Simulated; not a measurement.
# CH9GaSSi2: a spread of methods and bases, part 2 of 2

Gaussian basis; the settings change from run to run. Earlier steps stand in the parts before.

**5. wB97M-V/aug-cc-pVDZ**

Options: unrestricted orbitals.

The input, in.yaml:

```yaml
crystal:
  periodic: [false, false, false]
  atoms:
    - {symbol: C, position_ang: [-0.312559, 1.538114, 0.201139]}
    - {symbol: Si, position_ang: [-0.949578, 0.385321, 1.537019]}
    - {symbol: S, position_ang: [-1.362047, -1.568025, 0.787740]}
    - {symbol: Si, position_ang: [0.501675, -1.957539, -0.223800]}
    - {symbol: Ga, position_ang: [0.900388, -0.244247, -1.881254]}
    - {symbol: H, position_ang: [0.751540, 1.364530, -0.007082]}
    - {symbol: H, position_ang: [-0.379347, 2.579644, 0.528645]}
    - {symbol: H, position_ang: [-0.907326, 1.447388, -0.712901]}
    - {symbol: H, position_ang: [-2.243017, 0.881993, 2.069405]}
    - {symbol: H, position_ang: [0.046672, 0.333576, 2.639256]}
    - {symbol: H, position_ang: [1.594083, -2.075705, 0.783818]}
    - {symbol: H, position_ang: [0.309024, -3.299789, -0.838694]}
    - {symbol: H, position_ang: [2.260241, 0.545820, -1.935436]}
    - {symbol: H, position_ang: [-0.209749, 0.068930, -2.947865]}
basis:
  gaussian: {orbitals: aug-cc-pVDZ}
magnetization: {spin_polarized: true, initial_magnetization: 0}
hamiltonian: {xc: {name: wB97M-V}}
```

The run is started by

```sh
$ dft run in.yaml --threads 2 --pin off --events-out ev --progress --plain --max-ram 32768MiB --backend cpu
```

Log, shortened:

```text
Functional definition: wB97M-V
  name "wB97M-V"
  cite "Mardirossian & Head-Gordon, J. Chem. Phys. 144, 214110 (2016) doi:10.1063/1.4952647"
  cite "Becke, J. Chem. Phys. 107, 8554 (1997) doi:10.1063/1.475007"
  cite "Vydrov & Van Voorhis, J. Chem. Phys. 133, 244103 (2010) doi:10.1063/1.3521275"
  # Of w^i u^j: cxij and so on, Table III.
[...]
  gx(w, u) = 1 - cx + cx01*u + cx10*w
  gss(w, u) = css00 + css04*u^4 + css10*w + css20*w^2 + css43*w^4*u^3
  gos(w, u) = cos00 + cos10*w + (cos20 + cos21*u)*w^2 + (cos60 + cos61*u)*w^6
[...]
      + integral(e_c_pw_mod_opposite_spin*gos(b97_w_opposite, b97_u_opposite)) + vv10(b, c)
2303 factors; their error is unknown
908 factors; integrals over basis functions are off by at most 6.8e-6 eV
[...]
mean field -80147.10060015 eV, -2945.3516213996 hartree, gradient 3.9e-5 eV, S^2 0.000000; 0 other end points of the search recorded, 0 dependent functions left out
reference -80147.10074312 eV, -2945.3516266536 hartree; 45, 45 occupied and 176, 176 virtual orbitals, 2303 factors
Total energy: -80147.10074312 eV, -2945.3516266536 hartree
```

It took 50 s on 2 threads of AMD EPYC 7R13, shared host; peak memory 2.2 GiB.

⟨S²⟩ 0.000.

**6. r2SCAN/def2-SVPD**

Edit in.yaml of step 5 so:

```diff
@@ -18,4 +18,3 @@
 basis:
-  gaussian: {orbitals: aug-cc-pVDZ}
-magnetization: {spin_polarized: true, initial_magnetization: 0}
-hamiltonian: {xc: {name: wB97M-V}}
+  gaussian: {orbitals: def2-SVPD}
+hamiltonian: {xc: {name: r2SCAN}}
```

Same command.

Log:

```text
Functional definition: r2SCAN
  name "r2SCAN"
  cite "Furness, Kaplan, Ning, Perdew & Sun, J. Phys. Chem. Lett. 11, 8208 (2020) doi:10.1021/acs.jpclett.0c02405"
  cite "Furness, Kaplan, Ning, Perdew & Sun, J. Phys. Chem. Lett. 11, 9248 (2020) doi:10.1021/acs.jpclett.0c03077"
  parent r2scan
  parameter k0 = 0.174
  parameter k1 = 0.065
  parameter a1 = 4.9479
  exchange = r2scan_x(k0 = k0, k1 = k1, a1 = a1)
  correlation = r2scan_c
1886 factors; their error is unknown
mean field evaluation 1: about -80129.2195 eV, gradient 5.2e1 eV
mean field evaluation 2: about -80123.8576 eV, gradient 6.8e1 eV
mean field evaluation 4: about -80135.0922 eV, gradient 2.6e0 eV
mean field evaluation 8: about -80135.1052 eV, gradient 7.8e-2 eV
mean field evaluation 16: about -80135.0586 eV, gradient 1.2e-4 eV
mean field -80135.05856343 eV, -2944.9090847125 hartree, gradient 2.0e-5 eV, S^2 0.000000; 0 other end points of the search recorded, 0 dependent functions left out
reference -80135.05858489 eV, -2944.9090855013 hartree; 45, 45 occupied and 160, 160 virtual orbitals, 1886 factors
Total energy: -80135.05858489 eV, -2944.9090855013 hartree
```

It took 9 s on 2 threads of AMD EPYC 7R13, shared host.

**7. revPBE0/aug-cc-pVTZ**

Options: multiplicity 3, density fitting with cc-pVTZ-jkfit.

Edit in.yaml of step 6 so:

```diff
@@ -18,3 +18,4 @@
 basis:
-  gaussian: {orbitals: def2-SVPD}
-hamiltonian: {xc: {name: r2SCAN}}
+  gaussian: {orbitals: aug-cc-pVTZ, fitting: {mean_field: cc-pVTZ-jkfit}}
+magnetization: {spin_polarized: true, initial_magnetization: 2}
+hamiltonian: {xc: {name: revPBE0}}
```

The run is started by

```sh
$ dft run in.yaml --threads 2 --pin off --events-out ev --progress --plain --max-ram 32768MiB --backend cuda --devices 0, --max-vram 18GiB
```

Log, shortened:

```text
Functional definition: revPBE0
  name "revPBE0"
  cite "Zhang & Yang, Phys. Rev. Lett. 80, 890 (1998) doi:10.1103/PhysRevLett.80.890"
  cite "Adamo & Barone, J. Chem. Phys. 110, 6158 (1999) doi:10.1063/1.478522"
  cite "Perdew, Burke & Ernzerhof, Phys. Rev. Lett. 77, 3865 (1996) doi:10.1103/PhysRevLett.77.3865"
[...]
919 factors; integrals over basis functions are off by at most 7.3e-1 eV
[...]
mean field -80143.92098403 eV, -2945.2347726625 hartree, gradient 6.5e-5 eV, S^2 2.007092; 0 other end points of the search recorded, 0 dependent functions left out
reference -80143.92108544 eV, -2945.2347763891 hartree; 46, 44 occupied and 416, 418 virtual orbitals, 919 factors
Total energy: -80143.92108544 eV, -2945.2347763891 hartree
```

Run time: 8.5 s. Hardware: 1 × H100 (card shared with other runs) with 2 threads of AMD EPYC 7R13, shared host.

⟨S²⟩ 2.007.

**8. PBE/x2c-TZVPPall**

Edit in.yaml of step 7 so:

```diff
@@ -18,4 +18,3 @@
 basis:
-  gaussian: {orbitals: aug-cc-pVTZ, fitting: {mean_field: cc-pVTZ-jkfit}}
-magnetization: {spin_polarized: true, initial_magnetization: 2}
-hamiltonian: {xc: {name: revPBE0}}
+  gaussian: {orbitals: x2c-TZVPPall}
+hamiltonian: {xc: {name: PBE}}
```

The command is unchanged.

Log:

```text
Functional definition: PBE
  name "PBE"
  cite "Perdew, Burke & Ernzerhof, Phys. Rev. Lett. 77, 3865 (1996) doi:10.1103/PhysRevLett.77.3865"
  parent pbe
  parameter kappa = 0.804
  parameter beta = 0.06672455060314922
  exchange = pbe_x(kappa = kappa, mu = beta*pi^2/3)
  correlation = pbe_c(beta = beta)
1969 factors; their error is unknown
mean field evaluation 1: about -80703.7041 eV, gradient 7.1e1 eV
mean field evaluation 2: about -80686.1213 eV, gradient 1.1e2 eV
mean field evaluation 4: about -80713.6269 eV, gradient 7.4e0 eV
mean field evaluation 8: about -80713.7719 eV, gradient 2.8e-1 eV
mean field evaluation 16: about -80713.7199 eV, gradient 2.2e-4 eV
mean field -80713.71988166 eV, -2966.1744959268 hartree, gradient 5.9e-5 eV, S^2 0.000000; 0 other end points of the search recorded, 0 dependent functions left out
reference -80713.71993513 eV, -2966.1744978916 hartree; 45, 45 occupied and 286, 286 virtual orbitals, 1969 factors
Total energy: -80713.71993513 eV, -2966.1744978916 hartree
Relativity: scalar
```

Run time: 4.3 s. Hardware: 1 × H100 (card shared with other runs) with 2 threads of AMD EPYC 7R13, shared host.

**9. B3LYP5/cc-pVTZ-DK**

Edit in.yaml of step 8 so:

```diff
@@ -18,3 +18,3 @@
 basis:
-  gaussian: {orbitals: x2c-TZVPPall}
-hamiltonian: {xc: {name: PBE}}
+  gaussian: {orbitals: cc-pVTZ-DK}
+hamiltonian: {xc: {name: B3LYP5}}
```

Launched as before.

Log, shortened:

```text
Functional definition: B3LYP5
  name "B3LYP5"
  cite "Stephens, Devlin, Chabalowski & Frisch, J. Phys. Chem. 98, 11623 (1994) doi:10.1021/j100096a001"
  cite "Becke, Phys. Rev. A 38, 3098 (1988) doi:10.1103/PhysRevA.38.3098"
  cite "Lee, Yang & Parr, Phys. Rev. B 37, 785 (1988) doi:10.1103/PhysRevB.37.785"
  cite "Vosko, Wilk & Nusair, Can. J. Phys. 58, 1200 (1980) doi:10.1139/p80-159"
[...]
1970 factors; their error is unknown
[...]
mean field -80729.84403858 eV, -2966.7670477642 hartree, gradient 7.1e-5 eV, S^2 0.000000; 0 other end points of the search recorded, 0 dependent functions left out
reference -80729.84437179 eV, -2966.7670600095 hartree; 45, 45 occupied and 256, 256 virtual orbitals, 1970 factors
Total energy: -80729.84437179 eV, -2966.7670600095 hartree
Relativity: scalar
```

It took 5.5 s on 1 × H100 (card shared with other runs) with 2 threads of AMD EPYC 7R13, shared host.

**10. BCCD(T)/STO-3G**

This run has charge +1, multiplicity 2, density fitting with def2-universal-jkfit, correlated electrons set to outside_noble_gas.

Edit in.yaml of step 9 so:

```diff
@@ -18,3 +18,6 @@
 basis:
-  gaussian: {orbitals: cc-pVTZ-DK}
-hamiltonian: {xc: {name: B3LYP5}}
+  gaussian: {orbitals: STO-3G, fitting: {mean_field: def2-universal-jkfit}}
+total_charge: 1
+magnetization: {spin_polarized: true, initial_magnetization: 1}
+hamiltonian: {xc: {name: HF}}
+correlation: {method: bccd_t, electrons: outside_noble_gas}
```

The run is started by

```sh
$ dft run in.yaml --threads 2 --pin off --events-out ev --progress --plain --max-ram 32768MiB --backend cpu
```

Log, shortened:

```text
Functional definition: HF
  name "HF"
  cite "Fock, Z. Phys. 61, 126 (1930) doi:10.1007/BF01340294"
  parent pbe
[...]
887 factors; integrals over basis functions are off by at most 1.6e-2 eV
[...]
mean field -79127.80857986 eV, -2907.8933305548 hartree, gradient 2.7e-6 eV, S^2 0.750806; 19 other end points of the search recorded, 0 dependent functions left out
determinant -79127.80857986 eV, -2907.8933305548 hartree, with singles and doubles -79134.22900900 eV, -2908.1292769738 hartree
determinant -79127.79777967 eV, -2907.8929336553 hartree, with singles and doubles -79134.30930216 eV, -2908.1322276929 hartree
determinant -79127.77674364 eV, -2907.8921605953 hartree, with singles and doubles -79133.89689466 eV, -2908.1170719968 hartree
determinant -79127.73707502 eV, -2907.8907028005 hartree, with singles and doubles -79133.91847546 eV, -2908.1178650767 hartree
[...]
determinant -79127.60068740 eV, -2907.8856906479 hartree, with singles and doubles -79134.02547131 eV, -2908.1217971018 hartree
determinant -79127.57640207 eV, -2907.8847981783 hartree, with singles and doubles -79133.81263627 eV, -2908.1139755584 hartree
determinant -79127.56353821 eV, -2907.8843254404 hartree, with singles and doubles -79133.82261398 eV, -2908.1143422321 hartree
30 core orbitals not correlated, not the lowest: weight in the atoms' cores, before any rotation towards them, 0.004 or more for the frozen orbitals, at most 0.003 for the correlated occupied ones
reference -79127.79777967 eV, -2907.8929336553 hartree; 15, 14 occupied and 14, 15 virtual orbitals, 887 factors
second order -4.73146006 eV of doubles, -0.00000000 eV of singles
cycle   1  -6.50006769 eV  change    2.0e-2 eV  update   2.2e-2
[...]
cycle  11  -6.49262390 eV  change    2.3e-6 eV  update   2.2e-5
perturbative correction -0.12437817 eV, -0.0045708134 hartree
Total energy: -79134.41478174 eV, -2908.1361039961 hartree
```

It took 75 s on 2 threads of AMD EPYC 7R13, shared host.

⟨S²⟩ 0.750.

**11. The runs in one table**

| level | charge | multiplicity | geometry | functions | energy (eV) | time |
| --- | --- | --- | --- | --- | --- | --- |
| HSE06/def2-mTZVPP | 0 | 1 | relaxed | 181 | -80134.829 | 20 s |
| rPW86-PBE/cc-pVDZ | 0 | 1 | shaken | 140 | -80200.952 | 6.5 s |
| B2GP-PLYP/6-31G* | 1 | 2 | shaken, point charge | 125 | -80100.416 | 78 s |
| wB97M-V/aug-cc-pVDZ | 0 | 1 | relaxed | 221 | -80147.101 | 50 s |
| r2SCAN/def2-SVPD | 0 | 1 | relaxed | 205 | -80135.059 | 9 s |
| revPBE0/aug-cc-pVTZ | 0 | 3 | relaxed | 462 | -80143.921 | 8.5 s |
| PBE/x2c-TZVPPall | 0 | 1 | relaxed | 331 | -80713.720 | 4.3 s |
| B3LYP5/cc-pVTZ-DK | 0 | 1 | relaxed | 301 | -80729.844 | 5.5 s |
| BCCD(T)/STO-3G | 1 | 2 | relaxed | 59 | -79134.415 | 75 s |

**12. Results**

The summary covers parts 1 to 2.

| quantity | value |
| --- | --- |
| runs | 9 |
| quickest | PBE/x2c-TZVPPall, 4.3 s |
| slowest | B2GP-PLYP/6-31G*, 78 s |
| spread of total energies, same state and geometry | 595.0 eV |

**Reading.** B2GP-PLYP/6-31G* took 18 times as long as PBE/x2c-TZVPPall. The jobs differ in tasks and options as well as level. The totals spread over 595 eV; they can't be compared across methods or bases. Some of these runs are scalar-relativistic and others not, which shifts the totals of all-electron atoms past neon by eV; core potentials, where a basis has them, take the core out of the total altogether. At the PBE0-D4/def2-TZVP geometry and in the same state, runs without warnings or point charges leave forces up to 0.24 eV/Å (HSE06/def2-mTZVPP), against 9.8 eV/Å where the atoms were moved.
